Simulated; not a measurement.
# NbH2: stress in a strained cell, part 2 of 2

NbH2 is deformed so: zz strain of +2 %. What stress and forces result, by LAPW, PAW and all-electron datasets made for the crystal?

DFT LDA; a database cell (COD). «Crystal datasets» are all-electron PAW datasets made for this crystal.

## 5. Datasets made for this crystal

The input, input.yaml:

```yaml
crystal:
  lattice:
    - [0.0, 2.2815, 2.32713]
    - [2.2815, 0.0, 2.32713]
    - [2.2815, 2.2815, 0.0]
  atoms:
    - { symbol: Nb, position: [0.0, 0.0, 0.0] }
    - { symbol: H, position: [0.25, 0.25, 0.25] }
    - { symbol: H, position: [0.75, 0.75, 0.75] }
kpoints:
  mp_grid: { grid: [15, 15, 15] }
scf:
  occupations: { method: fermi_dirac, width: 0.03 }
hamiltonian:
  xc: lda
  pseudopotentials: { kind: all_electron, datasets: crystal }
output:
  forces: true
  stress: true
  eigenvalues: true
  efg: { contact_densities: true }
```

Launch:

```sh
> dft run input.yaml --threads 1 --pin off --max-ram 4096MiB --backend cpu --events-out ev --progress --plain --runs-dir out
```

Standard output:

```text
hamiltonian.pseudopotentials.datasets: crystal makes datasets for this crystal and solves the spheres of its atoms anew in each pass: cutoff 320.0 eV, the density's 1280.0 eV; for an error of 0.50 meV an atom under PBE, 1.5 meV for the cell; an energy difference from a run of another recipe may be off by several times the error for the cell, under r2SCAN by more, where some 0.1 meV an atom stays at smaller errors; H in spheres of 0.709 Å, 1 of its electrons in bands; Nb in spheres of 1.270 Å, 13 of its electrons in bands
band count auto-derived: 13 (N_el = 15.0; filled up to band 8; 12 by the electrons, moments and atoms)
Nb: output.efg is read without spin–orbit coupling, which moves field gradients at and beside such atoms by some per cent and up to a factor of two; PAW files take it under magnetization.noncollinear and magnetization.spin_orbit
Engine: dft
Pseudopotentials: kind: all_electron
Pseudopotential: Nb, paw, valence charge 13, recommended cutoff 320 eV (normal), Koelling and Harmon's equation, gaussian nucleus
Pseudopotential: H, paw, valence charge 1, recommended cutoff 320 eV (normal), Koelling and Harmon's equation, gaussian nucleus
Functional definition: SPW92
  exchange = slater_x
  correlation = pw_c
Crystal: 3 atoms, lattice volume = 24.227 Å³
Basis set: ecut = 320 eV, 331 PW (Γ)
Bands: 13, of which v1, the nominal top of the filled ones, is band 8 counted from 1 (7 counted from 0)
Symmetry: 16 space group operations
Space group: I4/mmm (ITA 139), of the structure as read, at distance tolerance 2.9e-5 Å
k-points: 288 of 3375
Non-local potential: Nb, projectors of the file, l = 0: 2, l = 1: 2, l = 2: 2
Non-local potential: H, projectors of the file, l = 0: 1, l = 1: 1
PAW form: soft (Blöchl's): semilocal exchange-correlation on the pseudo side does not see the compensation charge
PAW one-centre angular grid: Nb, 590 points (default); XC on its mesh's 1863 points in the sphere
PAW one-centre angular grid: H, 110 points (default); XC on its mesh's 2045 points in the sphere
Initial density: superposition of atomic densities (neutral atoms: chi_scale 0, normalization atom)
Initial wavefunctions: pseudopotential atomic-orbital guess
Functional: x = slater, c = lda
iter 1 solved again at ethr=2.40e-2 eV; its pass at ethr=1.00e-1 eV (dr2=3.59e0 eV) is discarded
SCF iter   1: F=—  HF=-103869.764295 eV  |F-HF|=—  |Δ(HF+E_count)|=         —  Δρ=1.13e-1  dr2=3.69e0  ethr=2.40e-2  ⟨swp⟩=2.0  Hψ=19996  notcnv=0
preconditioner: auto → none  [metal: Δε(μ)=0.004 eV  Ē_g=10.367 eV  σ=0.030 eV  W_gap=0.03  n_scr=8 (ndim 8)  ℏωp=20.0 eV  f_vac=0.000  D(μ)=1.00/eV (n_scr^D=10)  sad-step TF]
SCF iter   2: F=—  HF=-103868.776468 eV  |F-HF|=—  |Δ(HF+E_count)|=   9.88e-1  Δρ=5.94e-2  dr2=1.06e0  ethr=2.40e-2  ⟨swp⟩=2.0  Hψ=7488  notcnv=0
iter 3 solved again at ethr=4.51e-4 eV; its pass at ethr=7.07e-3 eV (dr2=6.77e-2 eV) is discarded
SCF iter   3: F=—  HF=-103868.387479 eV  |F-HF|=—  |Δ(HF+E_count)|=   3.89e-1  Δρ=1.79e-2  dr2=6.87e-2  ethr=4.51e-4  ⟨swp⟩=2.0  Hψ=18709  notcnv=0  defer=10
SCF iter   4: F=—  HF=-103868.384942 eV  |F-HF|=—  |Δ(HF+E_count)|=   2.54e-3  Δρ=1.42e-3  dr2=4.30e-4  ethr=4.51e-4  ⟨swp⟩=3.0  Hψ=8870  notcnv=0  defer=3
SCF iter   5: F=—  HF=-103868.385650 eV  |F-HF|=—  |Δ(HF+E_count)|=   7.08e-4  Δρ=7.76e-4  dr2=1.21e-4  ethr=2.87e-6  ⟨swp⟩=3.0  Hψ=11311  notcnv=0  defer=3
SCF iter   6: F=—  HF=-103868.385636 eV  |F-HF|=—  |Δ(HF+E_count)|=   1.42e-5  Δρ=2.08e-4  dr2=1.02e-5  ethr=8.09e-7  ⟨swp⟩=2.0  Hψ=5977  notcnv=0  defer=1
SCF iter   7: F=-103868.385634 eV  HF=-103868.385634 eV  |F-HF|=7.17e-9  |Δ(HF+E_count)|=   2.46e-6  Δρ=1.05e-5  dr2=1.59e-8  ethr=6.81e-8  ⟨swp⟩=2.9  Hψ=6498  notcnv=0  defer=1
SCF 1 converged in 7 iterations: F = -103868.385628 eV  dr2 = 1.59e-8
  Residual-converged pass: ⟨swp⟩=4.0  Hψ=8768  notcnv=0  max |occ|·‖R‖ = 6.4e-6 eV (tolerance 6.5e-6 eV)  dr2=1.62e-8  dr2_onsite=2.59e-8  max |Δocc| = 4.1e-9
SCF converged after 7 iterations
Free energy (F): -103868.385628 eV
Harris-Foulkes:  -103868.385628 eV  (|F-HF|=7.17e-9)
Internal energy: -103868.382454 eV  (E = F + TS)
E sigma→0 (E₀):  -103868.384041 eV
Entropy (-TS):   -0.003175 eV (-1.058 meV/atom)
Past the cutoff: the bands carry plane waves up to 1.75 times it, of which those up to 1.5 times it add -0.000096 eV an atom, each by itself; the spheres take 0.000136 eV an atom off the energy for waves past 1.75 times it
By the cutoff:   a pressure is off by up to 0.007 GPa (1.2 times the spheres' own share and the shells' term, over an atom's volume, and 0.004 GPa: a bound that held against runs at twice the plane waves)
Past the cutoffs: a stress includes 0.0011 GPa for waves and charges beyond them, in addition to the slope of what the spheres take
In the spheres:  the bands' charges fall short by 2.6e-6 e at most (sound up to 1e-3)
Fermi energy:    16.144011 eV
--- Per-component energies (eV) ---
  The terms above E_closure are by the made datasets' own strengths, without shells solved beside the bands.
--- Forces (eV/Å), atoms counted from 1 ---
  atom   1  Nb     0.00000000     0.00000000    -0.00000000
  atom   2  H      0.00000000     0.00000000     0.00000000
  atom   3  H     -0.00000000     0.00000000     0.00000000
  max |Σ_I F_I| component: 4.34e-19 eV/Å
--- Stress (GPa, compression-positive) ---
      -10.416418       0.000000       0.000000
        0.000000     -10.416418       0.000000
        0.000000       0.000000     -13.169076
  P = ⅓ Tr σ = -11.3340 GPa (-113.340 kbar)
--- PAW observables at the nuclei: V_zz in 10²¹ V/m², potentials from the cell's mean, atoms counted from 1 ---
  atom   1  Nb V_zz =    +0.178215   η = 0.0000   by run symmetry: allowed
            electrostatic potential = -6136.413837 V   contact ρ = 538605.740317 e/Å³
  atom   2  H  V_zz =    +0.014320   η = 0.0000   by run symmetry: allowed
            electrostatic potential = -48.614266 V   contact ρ = 2.772269 e/Å³
  atom   3  H  V_zz =    +0.014320   η = 0.0000   by run symmetry: allowed
            electrostatic potential = -48.614266 V   contact ρ = 2.772269 e/Å³
--- Band table (eV; the first three rows and the last of 288) ---
  k-point 0: bands = ["-39.1244", "-14.9739", "-14.9618", "-14.9618", "5.6184", "14.7107", "14.8501", "14.8501", "15.1673", "17.2296", "17.4738"]
  k-point 1: bands = ["-39.1211", "-14.9963", "-14.9726", "-14.9650", "5.7381", "13.6866", "14.8165", "14.9116", "16.4307", "17.1839", "17.4187"]
  k-point 2: bands = ["-39.1115", "-15.0772", "-14.9847", "-14.9741", "6.0798", "12.5962", "14.9679", "15.0709", "17.0956", "17.2998", "17.9374"]
  k-point 287: bands = ["-39.0238", "-15.5921", "-15.1791", "-15.1616", "8.9530", "11.0088", "11.9776", "18.6896", "18.8524", "19.0406", "22.6789"]
```

Run time: 17 s. Hardware: 1 thread of Intel Xeon Platinum 8488C (Sapphire Rapids), shared host; peak memory 0.67 GiB.

This run gives: pressure -11.33 GPa; no gap; Vzz Nb1 0.18 (η = 0.00), H2 0.01 (η = 0.00) (10²¹ V/m²).

## 6. Side by side

Stress (GPa, compression positive):

| method | xx | yy | zz | yz | xz | xy |
| --- | --- | --- | --- | --- | --- | --- |
| LAPW | -10.42 | -10.42 | -13.17 | 0.00 | 0.00 | 0.00 |
| PAW | -10.38 | -10.38 | -13.13 | 0.00 | 0.00 | 0.00 |
| crystal datasets | -10.42 | -10.42 | -13.17 | 0.00 | 0.00 | 0.00 |

| method | pressure (GPa) | Vzz Nb1 (10²¹ V/m²) | Vzz H2 (10²¹ V/m²) | SCF cycles, all passes |
| --- | --- | --- | --- | --- |
| LAPW | -11.33 | – | – | 9 |
| PAW | -11.30 | 0.18 | 0.02 | 6 |
| crystal datasets | -11.33 | 0.18 | 0.01 | 7 |

## 7. Outcome

This closing draws on all 2 parts.

| quantity | value |
| --- | --- |
| pressure | LAPW -11.33, PAW -11.30, crystal datasets -11.33 GPa |
| largest shear or deviatoric stress (LAPW) | 1.83 GPa |

What this shows: The largest part of the stress beyond the pressure is 1.83 GPa in size, in the zz component; the atoms are carried along and not relaxed. No run of the undeformed cell stands beside it, so the pressure holds what the given cell had before the change. PAW: stress within 0.04 GPa of LAPW. Crystal datasets: stress within 0.01 GPa of LAPW.
